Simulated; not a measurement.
# C₃H₉AsBNZn: a spread of methods and bases, part 2 of 2

Gaussian basis; the settings change from run to run. Earlier steps stand in the parts before.

**8. wPBEh/def2-TZVPP**

in.yaml reads:

```yaml
crystal:
  periodic: [false, false, false]
  atoms:
    - {symbol: C, position_ang: [0.907726, -2.483509, -0.010475]}
    - {symbol: B, position_ang: [0.869391, -0.929076, -0.229338]}
    - {symbol: C, position_ang: [1.312282, -0.265881, -1.532651]}
    - {symbol: Zn, position_ang: [-0.328958, 0.868463, -1.420245]}
    - {symbol: N, position_ang: [-0.762738, 1.534577, 0.238603]}
    - {symbol: C, position_ang: [-1.633404, 2.487813, 0.868235]}
    - {symbol: As, position_ang: [0.023940, 0.213204, 1.299639]}
    - {symbol: H, position_ang: [1.950643, -2.822286, 0.003790]}
    - {symbol: H, position_ang: [0.422444, -2.840684, 0.899947]}
    - {symbol: H, position_ang: [0.445586, -2.993751, -0.863907]}
    - {symbol: H, position_ang: [1.578445, -0.884863, -2.385147]}
    - {symbol: H, position_ang: [1.960503, 0.615961, -1.459057]}
    - {symbol: H, position_ang: [-1.844819, 3.315690, 0.184673]}
    - {symbol: H, position_ang: [-1.170486, 2.917757, 1.766851]}
    - {symbol: H, position_ang: [-2.600905, 2.063868, 1.175863]}
    - {symbol: H, position_ang: [-1.129640, -0.797293, 1.463199]}
basis:
  gaussian: {orbitals: def2-TZVPP}
hamiltonian: {xc: {name: wPBEh}}
output: {forces: true}
```

Started as:

```
$ dft run in.yaml --threads 2 --pin off --events-out ev --progress --plain --max-ram 32768MiB --backend cuda --devices 0, --max-vram 18GiB
```

What it wrote:

```text
Functional definition: wPBEh
  name "wPBEh"
  cite "Heyd, Scuseria & Ernzerhof, J. Chem. Phys. 118, 8207 (2003) doi:10.1063/1.1564060"
  cite "Krukau, Vydrov, Izmaylov & Scuseria, J. Chem. Phys. 125, 224106 (2006) doi:10.1063/1.2404663"
  cite "Heyd & Scuseria, J. Chem. Phys. 120, 7274 (2004) doi:10.1063/1.1668634"
  cite "Ernzerhof & Perdew, J. Chem. Phys. 109, 3313 (1998) doi:10.1063/1.476928"
  cite "Perdew, Burke & Ernzerhof, Phys. Rev. Lett. 77, 3865 (1996) doi:10.1103/PhysRevLett.77.3865"
  parent pbe
  parameter a = 0.25
  parameter omega = 0.11/bohr
  exchange = wpbe_x - a*pbe_x_sr(omega) + a*exact_x_sr(omega)
  correlation = pbe_c
2402 factors; their error is unknown
151 factors; integrals over basis functions are off by at most 6.9e-7 eV
mean field evaluation 1: about -114641.5345 eV, gradient 1.1e2 eV
mean field evaluation 2: about -114559.8258 eV, gradient 2.1e2 eV
mean field evaluation 4: about -114664.7498 eV, gradient 2.3e1 eV
mean field evaluation 8: about -114665.9355 eV, gradient 3.8e-1 eV
mean field evaluation 16: about -114666.2487 eV, gradient 1.6e-3 eV
mean field -114666.24868170 eV, -4213.9069154777 hartree, gradient 3.5e-5 eV, S^2 0.000000; 0 other end points of the search recorded, 0 dependent functions left out
the calculation of the forces begins
reference -114666.24873837 eV, -4213.9069175600 hartree; 51, 51 occupied and 342, 342 virtual orbitals, 2402 factors
Total energy: -114666.24873837 eV, -4213.9069175600 hartree
Atom 0 at     0.907726    -2.483509    -0.010475 Å, force     0.011476    -0.040562     0.007130 eV/Å
Atom 1 at     0.869391    -0.929076    -0.229338 Å, force     0.016835    -0.035788    -0.024163 eV/Å
Atom 2 at     1.312282    -0.265881    -1.532651 Å, force     0.042176     0.022056    -0.016428 eV/Å
Atom 3 at    -0.328958     0.868463    -1.420245 Å, force     0.005646     0.010020    -0.043862 eV/Å
Atom 4 at    -0.762738     1.534577     0.238603 Å, force    -0.013467     0.037426    -0.005918 eV/Å
Atom 5 at    -1.633404     2.487813     0.868235 Å, force    -0.035266     0.034380     0.007577 eV/Å
Atom 6 at     0.023940     0.213204     1.299639 Å, force     0.008657    -0.017582     0.065873 eV/Å
Atom 7 at     1.950643    -2.822286     0.003790 Å, force    -0.033127     0.001998    -0.000362 eV/Å
Atom 8 at     0.422444    -2.840684     0.899947 Å, force     0.016525     0.003792    -0.028625 eV/Å
Atom 9 at     0.445586    -2.993751    -0.863907 Å, force     0.016152     0.010522     0.027631 eV/Å
Atom 10 at     1.578445    -0.884863    -2.385147 Å, force    -0.018047     0.025992     0.020939 eV/Å
Atom 11 at     1.960503     0.615961    -1.459057 Å, force    -0.023402    -0.034209    -0.011921 eV/Å
Atom 12 at    -1.844819     3.315690     0.184673 Å, force     0.001638    -0.019267     0.022495 eV/Å
Atom 13 at    -1.170486     2.917757     1.766851 Å, force    -0.014352    -0.009478    -0.024631 eV/Å
Atom 14 at    -2.600905     2.063868     1.175863 Å, force     0.025161     0.018892    -0.006707 eV/Å
Atom 15 at    -1.129640    -0.797293     1.463199 Å, force    -0.006605    -0.008192     0.010972 eV/Å
Dipole moment:    -0.095042     0.050975    -0.505653 e Å
```

Wall time 15 s (1 × H100 (card shared with other runs) with 2 threads of AMD EPYC 7R13, shared host); peak host memory 1.1 GiB.

Largest force 0.069 eV/Å, dipole 2.48 D.

**9. B97/cc-pVTZ**

Set apart from the defaults: charge -1, multiplicity 2, restricted open-shell orbitals, high accuracy.

in.yaml, as its differences from that of step 8:

```diff
@@ -20,4 +20,6 @@
 basis:
-  gaussian: {orbitals: def2-TZVPP}
-hamiltonian: {xc: {name: wPBEh}}
-output: {forces: true}
+  gaussian: {orbitals: cc-pVTZ}
+total_charge: -1
+magnetization: {spin_polarized: false, initial_magnetization: 1}
+hamiltonian: {xc: {name: B97}}
+accuracy: high
```

Launched as before.

What it wrote, shortened:

```text
Functional definition: B97
  name "B97"
  cite "Becke, J. Chem. Phys. 107, 8554 (1997) doi:10.1063/1.475007"
[...]
      + integral(e_c_pw_opposite_spin*poly(b97_u_opposite, cos0, cos1, cos2))
7004 factors; integrals over basis functions are off by at most 2.1e-8 eV
[...]
mean field -114682.21063385 eV, -4214.4935063997 hartree, gradient 3.5e-8 eV, S^2 0.750000; 4 other end points of the search recorded, 0 dependent functions left out
reference -114682.21063815 eV, -4214.4935065576 hartree; 52, 51 occupied and 335, 336 virtual orbitals, 7004 factors
Total energy: -114682.21063815 eV, -4214.4935065576 hartree
```

Wall time 70 s (1 × H100 (card shared with other runs) with 2 threads of AMD EPYC 7R13, shared host); peak host memory 2.4 GiB.

**10. The runs in one table**

| level | charge | multiplicity | geometry | functions | energy (eV) | time |
| --- | --- | --- | --- | --- | --- | --- |
| B2PLYP/6-31G | 1 | 2 | relaxed | 121 | -114629.355 | 62 s |
| B3LYP5/def2-mTZVPP | 1 | 2 | relaxed, point charge | 214 | -114666.655 | 31 s |
| B3LYP5/def2-TZVP | 0 | 3 | relaxed | 305 | -114676.452 | 34 s |
| RPBE/cc-pVTZ | 1 | 2 | relaxed | 387 | -114677.246 | 18 s |
| wB97X-V/aug-cc-pVDZ | 0 | 1 | scaled | 291 | -114670.150 | 39 s |
| SVWN5/cc-pVDZ | 1 | 2 | shaken | 185 | -114451.958 | 35 s |
| wPBEh/def2-TZVPP | 0 | 1 | relaxed | 393 | -114666.249 | 15 s |
| B97/cc-pVTZ | -1 | 2 | relaxed | 387 | -114682.211 | 70 s |

**11. Summary of results**

The summary covers parts 1 to 2.

| quantity | value |
| --- | --- |
| runs | 8 |
| quickest | wPBEh/def2-TZVPP, 15 s |
| slowest | B97/cc-pVTZ, 70 s |

**Reading.** The runs differ in state or geometry as well as level, so their energies can't be set against each other. B97/cc-pVTZ took 5 times as long as wPBEh/def2-TZVPP. The jobs differ in tasks and options as well as level. At the PBE0-D4/def2-TZVP geometry and in the same state, runs without warnings or point charges leave forces up to 0.07 eV/Å (wPBEh/def2-TZVPP), against 5.6 eV/Å where the atoms were moved.
